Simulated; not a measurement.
A first try at a single point of Na₂TlCuBr₆, space group Fm-3m, using the program's Python interface.

`scf.py`
```python
'''Single point of Na2TlCuBr6.'''

import dft
from pymatgen.core import Structure
from pymatgen.symmetry.analyzer import SpacegroupAnalyzer

cell = (
    dft.Lattice.fcc(10.84175)
    .space_group(225)
    .atom('Na', (0.25, 0.25, 0.75))
    .atom('Tl', (0.0, 0.0, 0.0))
    .atom('Cu', (0.5, 0.0, 0.0))
    .atom('Br', (0.26255, 0.0, 0.0))
    .primitive()
)

# functional, basis and sampling
setup = cell.calculation()
setup = setup.functional('pbesol')
setup = setup.kpoints(3)
setup = setup.occupations('Fixed')
setup = setup.scf(tolerance=1e-07)
setup = setup.forces()
outcome = setup.run()
data = outcome.report

print(f'free energy      {data["free_energy_ev"]:.5f} eV')
print(f'per atom         {data["free_energy_ev"] / len(outcome.lattice.sites):.5f} eV')
print(f'SCF iterations   {data["n_iterations"]}  (converged: {data["converged"]})')

final = Structure(outcome.lattice.cell_ang, [s.symbol for s in outcome.lattice.sites], [s.position_frac for s in outcome.lattice.sites])
analyser = SpacegroupAnalyzer(final, symprec=0.01)
standard = analyser.get_conventional_standard_structure()
print(analyser.get_crystal_system(), analyser.get_space_group_symbol(), len(standard), 'atoms in the conventional cell')
print('a b c (A):', [round(x, 4) for x in standard.lattice.abc], ' angles:', [round(x, 2) for x in standard.lattice.angles])
print(f'mass density {float(final.density):.3f} g/cm^3')

# forces, one row an atom
print('forces (eV/A)')
for site, force in zip(outcome.lattice.sites, data['forces_ev_ang']):
    print(f'  {site.symbol:2s} {force[0]:9.4f} {force[1]:9.4f} {force[2]:9.4f}')
```

```console
$ python scf.py
DeckWarning: basis.ecutwfc = 420 eV, auto-derived from the records' recommended cutoffs: set by Na (normal level)
RunWarning: iter 1: σ=0 fill of 46 bands saw a band overlap (occupied 2.8879 eV > unoccupied 2.6364 eV) — on an unconverged iterate often a transient of an unconverged empty band; one that stands at the close is told there (band_overlap_at_count); if the run fails to converge, the spectrum is likely genuinely metallic [...]
RunWarning: a fill by count may have filled part of one level: at k-index 0 the highest filled band, 2.999338 eV, and the lowest empty band, 2.999338 eV, stand 1.332e-14 eV apart, within the solve's uncertainty, 3.162e-4 eV. If they are one level, whatever splits it, however little, can move the result. A smearing [...]
RunWarning: the bands overlap at the fill by count (46 filled at each k-point of a channel): the highest filled level, 2.999338 eV at k-index 0, stands 0.3889 eV over the lowest empty one, 2.610408 eV at k-index 1, so that a fill of the lowest levels lies lower and no gap is reported. A metal, or a carrier in a host's [...]
free energy      -37262.30921 eV
per atom         -3726.23092 eV
SCF iterations   10  (converged: True)
cubic Fm-3m 40 atoms in the conventional cell
a b c (A): [10.8417, 10.8417, 10.8417]  angles: [90.0, 90.0, 90.0]
mass density 4.135 g/cm^3
forces (eV/A)
  Na    0.0000   -0.0000   -0.0000
  Na   -0.0000   -0.0000    0.0000
  Tl   -0.0000    0.0000   -0.0000
  Cu   -0.0000   -0.0000   -0.0000
  Br   -0.1132   -0.0000   -0.0000
  Br   -0.0000   -0.0000   -0.1132
  Br    0.0000    0.0000    0.1132
  Br    0.0000    0.1132    0.0000
  Br   -0.0000   -0.1132   -0.0000
  Br    0.1132    0.0000    0.0000
```
(Warnings from the package without file and line, shortened.)

The script ran to its end, but the result can't be trusted. Why?

The fault: fixed occupations, though the bands overlap at this level of theory. The correction:

```diff
--- before
+++ after
@@ -20,3 +20,3 @@
 setup = setup.kpoints(3)
-setup = setup.occupations('Fixed')
+setup = setup.occupations('fermi_dirac', width=0.1)
 setup = setup.scf(tolerance=1e-07)
```

The mended script runs so:

```console
$ python scf.py
DeckWarning: basis.ecutwfc = 420 eV, auto-derived from the records' recommended cutoffs: set by Na (normal level)
free energy      -37262.49114 eV
per atom         -3726.24911 eV
SCF iterations   10  (converged: True)
cubic Fm-3m 40 atoms in the conventional cell
a b c (A): [10.8417, 10.8417, 10.8417]  angles: [90.0, 90.0, 90.0]
mass density 4.135 g/cm^3
forces (eV/A)
  Na   -0.0000    0.0000   -0.0000
  Na   -0.0000   -0.0000    0.0000
  Tl   -0.0000    0.0000   -0.0000
  Cu    0.0000   -0.0000    0.0000
  Br    0.1828   -0.0000   -0.0000
  Br    0.0000    0.0000    0.1828
  Br   -0.0000    0.0000   -0.1828
  Br   -0.0000   -0.1828    0.0000
  Br    0.0000    0.1828   -0.0000
  Br   -0.1828    0.0000    0.0000
```
(Warnings from the package without file and line.)

Reading the output:
- Absolute energies stand on the zero of these potentials, so only differences at equal settings mean something.
- The run is spin-unpolarised.
- The mesh is modest for a metal, so energies can be off by several to tens of meV an atom and pressures by half a GPa or more; differences at equal mesh fare better.
- Without a Hubbard U or exact exchange, semilocal functionals often make such 3d compounds metallic or too weakly gapped.
- Spin-orbit coupling, which matters for elements this heavy, is left out.
- The structure comes from a database of computed cells and needn't be a stable or known phase.
- Timing: 6.6 s on 1 thread of Arm Neoverse V1, with other jobs on the host, peak memory 0.67 GiB.
